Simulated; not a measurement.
# GaAsH₂ (triplet): PBE, r2SCAN, PBE0, B3LYP, r2SCANh, wB97M-V over vertical spin and charge gaps, cc-pVDZ

How well do these functionals follow the top wave-function level for GaAsH₂ (triplet) over vertical spin and charge gaps?

Computed with an electronic-structure code, Gaussian basis. Level: cc-pVDZ, all electrons in the functionals.

The runs, in order: PBE, r2SCAN, PBE0, B3LYP, r2SCANh, wB97M-V, at charge 0, triplet; charge 0, singlet; charge 0, quintet; charge 1, doublet; charge 1, quartet (not every functional at every point).

15 further runs of the same task are left out: 11 for a known fault of the program, 4 set aside as unsound or not needed. Runs told in other sessions of the task aren't counted.

### 1 The geometry

The geometry is a PBE0/def2-TZVP stationary point (not a proven minimum). No spin-orbit coupling is included. The filled d shell of Ga, As may be among the frozen orbitals whatever the setting's name suggests.

4 atoms, charge 0, spin multiplicity 3.

Atoms are counted from 1 here; the program's logs count them from 0.

Bond lengths: Ga1–As2 2.421 Å, Ga1–H3 1.572 Å, Ga1–H4 1.572 Å. Angles: As2–Ga1–H3 119.9°, As2–Ga1–H4 119.9°, H3–Ga1–H4 120.3°.

No dispersion term is added; wB97M-V holds VV10 nonlocal correlation. B3LYP takes the VWN-RPA correlation.

The geometry shown and the zero of energy belong to the point charge 0, triplet. The yardstick, RCCSDTQ, and other wave-function levels (R restricted, U unrestricted, valence and pair active spaces) come from earlier runs.

### 2 PBE, charge 0, triplet

Input file in.yaml:

```yaml
crystal:
  periodic: [false, false, false]
  atoms:
    - {symbol: Ga, position_ang: [0.000000, 0.000000, 1.226035]}
    - {symbol: As, position_ang: [0.000000, 0.000000, -1.195022]}
    - {symbol: H, position_ang: [0.000000, 1.363635, 2.009104]}
    - {symbol: H, position_ang: [0.000000, -1.363635, 2.009104]}
basis:
  gaussian: {orbitals: cc-pVDZ}
magnetization: {spin_polarized: true, initial_magnetization: 2}
hamiltonian: {xc: {name: PBE}}
output: {orbitals: {seedname: orbitals}}
```

The run is started by

```sh
> dft run in.yaml --threads 1 --pin off --events-out ev --progress --plain --max-ram 4096MiB --backend cpu
```

The log of the run, cut to the lines that bear on the results:

```text
Functional definition: PBE
  name "PBE"
  cite "Perdew, Burke & Ernzerhof, Phys. Rev. Lett. 77, 3865 (1996) doi:10.1103/PhysRevLett.77.3865"
  parent pbe
[...]
734 factors; integrals over basis functions are off by at most 8.1e-4 eV
[...]
mean field -113231.60649529 eV, -4161.1847875625 hartree, gradient 6.4e-5 eV, S^2 2.003691; 0 other end points of the search recorded, 0 dependent functions left out
reference -113231.60653008 eV, -4161.1847888410 hartree; 34, 32 occupied and 30, 32 virtual orbitals, 734 factors
Total energy: -113231.60653008 eV, -4161.1847888410 hartree
```

Wall time 2.4 s (1 thread of AMD EPYC 7R13, shared host).

From the report: ⟨S²⟩ of the determinant 2.004 (pure triplet: 2.00).

### 3 PBE, charge 0, singlet

Edit in.yaml of step 2 so:

```diff
@@ -9,3 +9,3 @@
   gaussian: {orbitals: cc-pVDZ}
-magnetization: {spin_polarized: true, initial_magnetization: 2}
+magnetization: {spin_polarized: true, initial_magnetization: 0}
 hamiltonian: {xc: {name: PBE}}
```

The command is unchanged.

The log of the run, cut to the lines that bear on the results:

```text
Functional definition: PBE
  name "PBE"
  cite "Perdew, Burke & Ernzerhof, Phys. Rev. Lett. 77, 3865 (1996) doi:10.1103/PhysRevLett.77.3865"
  parent pbe
[...]
734 factors; integrals over basis functions are off by at most 8.1e-4 eV
[...]
mean field -113231.34787267 eV, -4161.1752833563 hartree, gradient 7.5e-6 eV, S^2 0.929351; 14 other end points of the search recorded, 0 dependent functions left out
reference -113231.34790648 eV, -4161.1752845991 hartree; 33, 33 occupied and 31, 31 virtual orbitals, 734 factors
Total energy: -113231.34790648 eV, -4161.1752845991 hartree
```

Run time: 18 s. Hardware: 1 thread of AMD EPYC 7R13, shared host.

From the report: ⟨S²⟩ of the determinant 0.929 (pure singlet: 0.00). The determinant of PBE (⟨S²⟩ 0.93) is far from a pure spin state, so its energy mixes those of several spin states; that is harmless only where they are near-degenerate.

From charge 0, triplet: +6.0 kcal/mol.

### 4 PBE, charge 0, quintet

Edit in.yaml of step 3 so:

```diff
@@ -9,3 +9,3 @@
   gaussian: {orbitals: cc-pVDZ}
-magnetization: {spin_polarized: true, initial_magnetization: 0}
+magnetization: {spin_polarized: true, initial_magnetization: 4}
 hamiltonian: {xc: {name: PBE}}
```

Launched as before.

The log of the run, cut to the lines that bear on the results:

```text
Functional definition: PBE
  name "PBE"
  cite "Perdew, Burke & Ernzerhof, Phys. Rev. Lett. 77, 3865 (1996) doi:10.1103/PhysRevLett.77.3865"
  parent pbe
[...]
734 factors; integrals over basis functions are off by at most 8.1e-4 eV
[...]
mean field -113228.00483512 eV, -4161.0524289925 hartree, gradient 5.8e-5 eV, S^2 6.001745; 7 other end points of the search recorded, 0 dependent functions left out
reference -113228.00487315 eV, -4161.0524303901 hartree; 35, 31 occupied and 29, 33 virtual orbitals, 734 factors
Total energy: -113228.00487315 eV, -4161.0524303901 hartree
```

Run time: 8 s. Hardware: 1 thread of AMD EPYC 7R13, shared host.

From the report: ⟨S²⟩ of the determinant 6.002 (pure quintet: 6.00).

From charge 0, triplet: +83.1 kcal/mol.

### 5 PBE, charge 1, doublet

Edit in.yaml of step 4 so:

```diff
@@ -9,3 +9,4 @@
   gaussian: {orbitals: cc-pVDZ}
-magnetization: {spin_polarized: true, initial_magnetization: 4}
+total_charge: 1
+magnetization: {spin_polarized: true, initial_magnetization: 1}
 hamiltonian: {xc: {name: PBE}}
```

Same command.

The log of the run, cut to the lines that bear on the results:

```text
Functional definition: PBE
  name "PBE"
  cite "Perdew, Burke & Ernzerhof, Phys. Rev. Lett. 77, 3865 (1996) doi:10.1103/PhysRevLett.77.3865"
  parent pbe
[...]
734 factors; integrals over basis functions are off by at most 8.1e-4 eV
[...]
mean field -113222.84300681 eV, -4160.8627353010 hartree, gradient 3.9e-6 eV, S^2 0.778754; 17 other end points of the search recorded, 0 dependent functions left out
reference -113222.84304332 eV, -4160.8627366425 hartree; 33, 32 occupied and 31, 32 virtual orbitals, 734 factors
Total energy: -113222.84304332 eV, -4160.8627366425 hartree
```

Run time: 15 s. Hardware: 1 thread of AMD EPYC 7R13, shared host.

From the report: ⟨S²⟩ of the determinant 0.779 (pure doublet: 0.75).

From charge 0, triplet: +202.1 kcal/mol.

### 6 PBE, charge 1, quartet

Edit in.yaml of step 5 so:

```diff
@@ -10,3 +10,3 @@
 total_charge: 1
-magnetization: {spin_polarized: true, initial_magnetization: 1}
+magnetization: {spin_polarized: true, initial_magnetization: 3}
 hamiltonian: {xc: {name: PBE}}
```

Same command.

The log of the run, cut to the lines that bear on the results:

```text
Functional definition: PBE
  name "PBE"
  cite "Perdew, Burke & Ernzerhof, Phys. Rev. Lett. 77, 3865 (1996) doi:10.1103/PhysRevLett.77.3865"
  parent pbe
[...]
734 factors; integrals over basis functions are off by at most 8.1e-4 eV
[...]
mean field -113222.56083020 eV, -4160.8523655019 hartree, gradient 1.2e-5 eV, S^2 3.751676; 3 other end points of the search recorded, 0 dependent functions left out
reference -113222.56086822 eV, -4160.8523668987 hartree; 34, 31 occupied and 30, 33 virtual orbitals, 734 factors
Total energy: -113222.56086822 eV, -4160.8523668987 hartree
```

Run time: 4.3 s. Hardware: 1 thread of AMD EPYC 7R13, shared host.

From the report: ⟨S²⟩ of the determinant 3.752 (pure quartet: 3.75).

From charge 0, triplet: +208.6 kcal/mol.

### 7 r2SCAN, charge 0, triplet

Edit in.yaml of step 6 so:

```diff
@@ -9,5 +9,4 @@
   gaussian: {orbitals: cc-pVDZ}
-total_charge: 1
-magnetization: {spin_polarized: true, initial_magnetization: 3}
-hamiltonian: {xc: {name: PBE}}
-output: {orbitals: {seedname: orbitals}}
+magnetization: {spin_polarized: true, initial_magnetization: 2}
+hamiltonian: {xc: {name: r2SCAN}}
+output: {forces: true}
```

Same command.

The log of the run:

```text
Functional definition: r2SCAN
  name "r2SCAN"
  cite "Furness, Kaplan, Ning, Perdew & Sun, J. Phys. Chem. Lett. 11, 8208 (2020) doi:10.1021/acs.jpclett.0c02405"
  cite "Furness, Kaplan, Ning, Perdew & Sun, J. Phys. Chem. Lett. 11, 9248 (2020) doi:10.1021/acs.jpclett.0c03077"
  parent r2scan
  parameter k0 = 0.174
  parameter k1 = 0.065
  parameter a1 = 4.9479
  exchange = r2scan_x(k0 = k0, k1 = k1, a1 = a1)
  correlation = r2scan_c
734 factors; integrals over basis functions are off by at most 8.1e-4 eV
mean field evaluation 1: about -113247.6701 eV, gradient 8.9e0 eV
mean field evaluation 2: about -113248.0083 eV, gradient 5.6e0 eV
mean field evaluation 4: about -113248.2511 eV, gradient 5.6e-1 eV
mean field evaluation 8: about -113248.2498 eV, gradient 7.4e-3 eV
mean field evaluation 16: about -113248.2498 eV, gradient 2.5e-5 eV
mean field -113248.24975643 eV, -4161.7964161281 hartree, gradient 2.5e-5 eV, S^2 2.007183; 0 other end points of the search recorded, 0 dependent functions left out
the calculation of the forces begins
reference -113248.24976934 eV, -4161.7964166025 hartree; 34, 32 occupied and 30, 32 virtual orbitals, 734 factors
Total energy: -113248.24976934 eV, -4161.7964166025 hartree
Atom 0 at     0.000000     0.000000     1.226035 Å, force     0.000000    -0.000000     0.020202 eV/Å
Atom 1 at     0.000000     0.000000    -1.195022 Å, force    -0.000000     0.000000     0.014533 eV/Å
Atom 2 at     0.000000     1.363635     2.009104 Å, force     0.000000    -0.045149    -0.017367 eV/Å
Atom 3 at     0.000000    -1.363635     2.009104 Å, force    -0.000000     0.045149    -0.017367 eV/Å
Dipole moment:     0.000000     0.000000     0.075391 e Å
```

It took 5.5 s on 1 thread of AMD EPYC 7R13, shared host.

From the report: ⟨S²⟩ of the determinant 2.007 (pure triplet: 2.00).

### 8 r2SCAN, charge 0, singlet

Edit in.yaml of step 7 so:

```diff
@@ -9,3 +9,3 @@
   gaussian: {orbitals: cc-pVDZ}
-magnetization: {spin_polarized: true, initial_magnetization: 2}
+magnetization: {spin_polarized: true, initial_magnetization: 0}
 hamiltonian: {xc: {name: r2SCAN}}
```

Launched as before.

The log of the run:

```text
Functional definition: r2SCAN
  name "r2SCAN"
  cite "Furness, Kaplan, Ning, Perdew & Sun, J. Phys. Chem. Lett. 11, 8208 (2020) doi:10.1021/acs.jpclett.0c02405"
  cite "Furness, Kaplan, Ning, Perdew & Sun, J. Phys. Chem. Lett. 11, 9248 (2020) doi:10.1021/acs.jpclett.0c03077"
  parent r2scan
  parameter k0 = 0.174
  parameter k1 = 0.065
  parameter a1 = 4.9479
  exchange = r2scan_x(k0 = k0, k1 = k1, a1 = a1)
  correlation = r2scan_c
734 factors; integrals over basis functions are off by at most 8.1e-4 eV
mean field evaluation 1: about -113246.7019 eV, gradient 8.6e0 eV
mean field evaluation 2: about -113245.5848 eV, gradient 1.2e1 eV
mean field evaluation 4: about -113247.2638 eV, gradient 1.0e0 eV
mean field evaluation 8: about -113247.2589 eV, gradient 3.6e-1 eV
mean field evaluation 16: about -113247.9845 eV, gradient 6.7e-5 eV
mean field evaluation 32: about -113246.1964 eV, gradient 5.4e0 eV
mean field evaluation 64: about -113247.9468 eV, gradient 5.9e-4 eV
mean field evaluation 96: about -113247.2396 eV, gradient 1.7e0 eV
mean field -113247.98449249 eV, -4161.7866678580 hartree, gradient 5.2e-6 eV, S^2 0.965296; 13 other end points of the search recorded, 0 dependent functions left out
the calculation of the forces begins
reference -113247.98450514 eV, -4161.7866683230 hartree; 33, 33 occupied and 31, 31 virtual orbitals, 734 factors
Total energy: -113247.98450514 eV, -4161.7866683230 hartree
Atom 0 at     0.000000     0.000000     1.226035 Å, force     0.000000    -0.000000    -0.183842 eV/Å
Atom 1 at     0.000000     0.000000    -1.195022 Å, force    -0.000000     0.000000     0.257520 eV/Å
Atom 2 at     0.000000     1.363635     2.009104 Å, force     0.000000    -0.045335    -0.036839 eV/Å
Atom 3 at     0.000000    -1.363635     2.009104 Å, force    -0.000000     0.045335    -0.036839 eV/Å
Dipole moment:    -0.000000    -0.000000     0.057840 e Å
```

Run time: 41 s. Hardware: 1 thread of AMD EPYC 7R13, shared host.

From the report: ⟨S²⟩ of the determinant 0.965 (pure singlet: 0.00). The determinant of r2SCAN (⟨S²⟩ 0.97) is far from a pure spin state, so its energy mixes those of several spin states; that is harmless only where they are near-degenerate.

From charge 0, triplet: +6.1 kcal/mol.

### 9 r2SCAN, charge 0, quintet

Edit in.yaml of step 8 so:

```diff
@@ -9,4 +9,3 @@
   gaussian: {orbitals: cc-pVDZ}
-magnetization: {spin_polarized: true, initial_magnetization: 0}
+magnetization: {spin_polarized: true, initial_magnetization: 4}
 hamiltonian: {xc: {name: r2SCAN}}
-output: {forces: true}
```

Same command.

The log of the run, cut to the lines that bear on the results:

```text
Functional definition: r2SCAN
  name "r2SCAN"
  cite "Furness, Kaplan, Ning, Perdew & Sun, J. Phys. Chem. Lett. 11, 8208 (2020) doi:10.1021/acs.jpclett.0c02405"
  cite "Furness, Kaplan, Ning, Perdew & Sun, J. Phys. Chem. Lett. 11, 9248 (2020) doi:10.1021/acs.jpclett.0c03077"
  parent r2scan
[...]
734 factors; integrals over basis functions are off by at most 8.1e-4 eV
[...]
mean field -113244.61254233 eV, -4161.6627509751 hartree, gradient 1.3e-5 eV, S^2 6.004357; 7 other end points of the search recorded, 0 dependent functions left out
reference -113244.61255629 eV, -4161.6627514884 hartree; 35, 31 occupied and 29, 33 virtual orbitals, 734 factors
Total energy: -113244.61255629 eV, -4161.6627514884 hartree
```

Run time: 18 s. Hardware: 1 thread of AMD EPYC 7R13, shared host.

From the report: ⟨S²⟩ of the determinant 6.004 (pure quintet: 6.00).

From charge 0, triplet: +83.9 kcal/mol.

### 10 r2SCAN, charge 1, doublet

Edit in.yaml of step 9 so:

```diff
@@ -9,3 +9,4 @@
   gaussian: {orbitals: cc-pVDZ}
-magnetization: {spin_polarized: true, initial_magnetization: 4}
+total_charge: 1
+magnetization: {spin_polarized: true, initial_magnetization: 1}
 hamiltonian: {xc: {name: r2SCAN}}
```

Same command.

The log of the run, cut to the lines that bear on the results:

```text
Functional definition: r2SCAN
  name "r2SCAN"
  cite "Furness, Kaplan, Ning, Perdew & Sun, J. Phys. Chem. Lett. 11, 8208 (2020) doi:10.1021/acs.jpclett.0c02405"
  cite "Furness, Kaplan, Ning, Perdew & Sun, J. Phys. Chem. Lett. 11, 9248 (2020) doi:10.1021/acs.jpclett.0c03077"
  parent r2scan
[...]
734 factors; integrals over basis functions are off by at most 8.1e-4 eV
[...]
mean field -113239.23337261 eV, -4161.4650701344 hartree, gradient 1.2e-5 eV, S^2 1.134702; 18 other end points of the search recorded, 0 dependent functions left out
reference -113239.23338564 eV, -4161.4650706130 hartree; 33, 32 occupied and 31, 32 virtual orbitals, 734 factors
Total energy: -113239.23338564 eV, -4161.4650706130 hartree
```

Wall time 44 s (1 thread of AMD EPYC 7R13, shared host).

From the report: ⟨S²⟩ of the determinant 1.135 (pure doublet: 0.75).

From charge 0, triplet: +207.9 kcal/mol.

### 11 r2SCAN, charge 1, quartet

Edit in.yaml of step 10 so:

```diff
@@ -10,3 +10,3 @@
 total_charge: 1
-magnetization: {spin_polarized: true, initial_magnetization: 1}
+magnetization: {spin_polarized: true, initial_magnetization: 3}
 hamiltonian: {xc: {name: r2SCAN}}
```

Launched as before.

The log of the run, cut to the lines that bear on the results:

```text
Functional definition: r2SCAN
  name "r2SCAN"
  cite "Furness, Kaplan, Ning, Perdew & Sun, J. Phys. Chem. Lett. 11, 8208 (2020) doi:10.1021/acs.jpclett.0c02405"
  cite "Furness, Kaplan, Ning, Perdew & Sun, J. Phys. Chem. Lett. 11, 9248 (2020) doi:10.1021/acs.jpclett.0c03077"
  parent r2scan
[...]
734 factors; integrals over basis functions are off by at most 8.1e-4 eV
[...]
mean field -113239.07072865 eV, -4161.4590930790 hartree, gradient 1.8e-5 eV, S^2 3.753884; 3 other end points of the search recorded, 0 dependent functions left out
reference -113239.07074187 eV, -4161.4590935649 hartree; 34, 31 occupied and 30, 33 virtual orbitals, 734 factors
Total energy: -113239.07074187 eV, -4161.4590935649 hartree
```

It took 9 s on 1 thread of AMD EPYC 7R13, shared host.

From the report: ⟨S²⟩ of the determinant 3.754 (pure quartet: 3.75).

From charge 0, triplet: +211.7 kcal/mol.

### 12 PBE0, charge 0, triplet

Edit in.yaml of step 11 so:

```diff
@@ -9,4 +9,4 @@
   gaussian: {orbitals: cc-pVDZ}
-total_charge: 1
-magnetization: {spin_polarized: true, initial_magnetization: 3}
-hamiltonian: {xc: {name: r2SCAN}}
+magnetization: {spin_polarized: true, initial_magnetization: 2}
+hamiltonian: {xc: {name: PBE0}}
+output: {forces: true, orbitals: {seedname: orbitals}}
```

Same command.

The log of the run:

```text
Functional definition: PBE0
  name "PBE0"
  cite "Adamo & Barone, J. Chem. Phys. 110, 6158 (1999) doi:10.1063/1.478522"
  cite "Perdew, Burke & Ernzerhof, Phys. Rev. Lett. 77, 3865 (1996) doi:10.1103/PhysRevLett.77.3865"
  parent pbe
  parameter a = 0.25
  parameter kappa = 0.804
  parameter beta = 0.06672455060314922
  exchange = (1 - a)*pbe_x(kappa = kappa, mu = beta*pi^2/3) + a*exact_x
  correlation = pbe_c(beta = beta)
734 factors; integrals over basis functions are off by at most 8.1e-4 eV
mean field evaluation 1: about -113234.2526 eV, gradient 6.9e0 eV
mean field evaluation 2: about -113234.5470 eV, gradient 3.0e0 eV
mean field evaluation 4: about -113234.6127 eV, gradient 6.5e-1 eV
mean field evaluation 8: about -113234.6243 eV, gradient 2.3e-2 eV
mean field evaluation 16: about -113234.6243 eV, gradient 6.6e-5 eV
mean field -113234.62426079 eV, -4161.2956883992 hartree, gradient 6.6e-5 eV, S^2 2.004941; 1 other end points of the search recorded, 0 dependent functions left out
the calculation of the forces begins
reference -113234.62428680 eV, -4161.2956893550 hartree; 34, 32 occupied and 30, 32 virtual orbitals, 734 factors
Total energy: -113234.62428680 eV, -4161.2956893550 hartree
Atom 0 at     0.000000     0.000000     1.226035 Å, force     0.000000     0.000000     0.022789 eV/Å
Atom 1 at     0.000000     0.000000    -1.195022 Å, force    -0.000000    -0.000000    -0.059740 eV/Å
Atom 2 at     0.000000     1.363635     2.009104 Å, force    -0.000000     0.033006     0.018475 eV/Å
Atom 3 at     0.000000    -1.363635     2.009104 Å, force    -0.000000    -0.033006     0.018475 eV/Å
Dipole moment:     0.000000    -0.000000     0.070078 e Å
```

Run time: 3.8 s. Hardware: 1 thread of AMD EPYC 7R13, shared host.

From the report: ⟨S²⟩ of the determinant 2.005 (pure triplet: 2.00).

(Continued in part 2 of 3.)
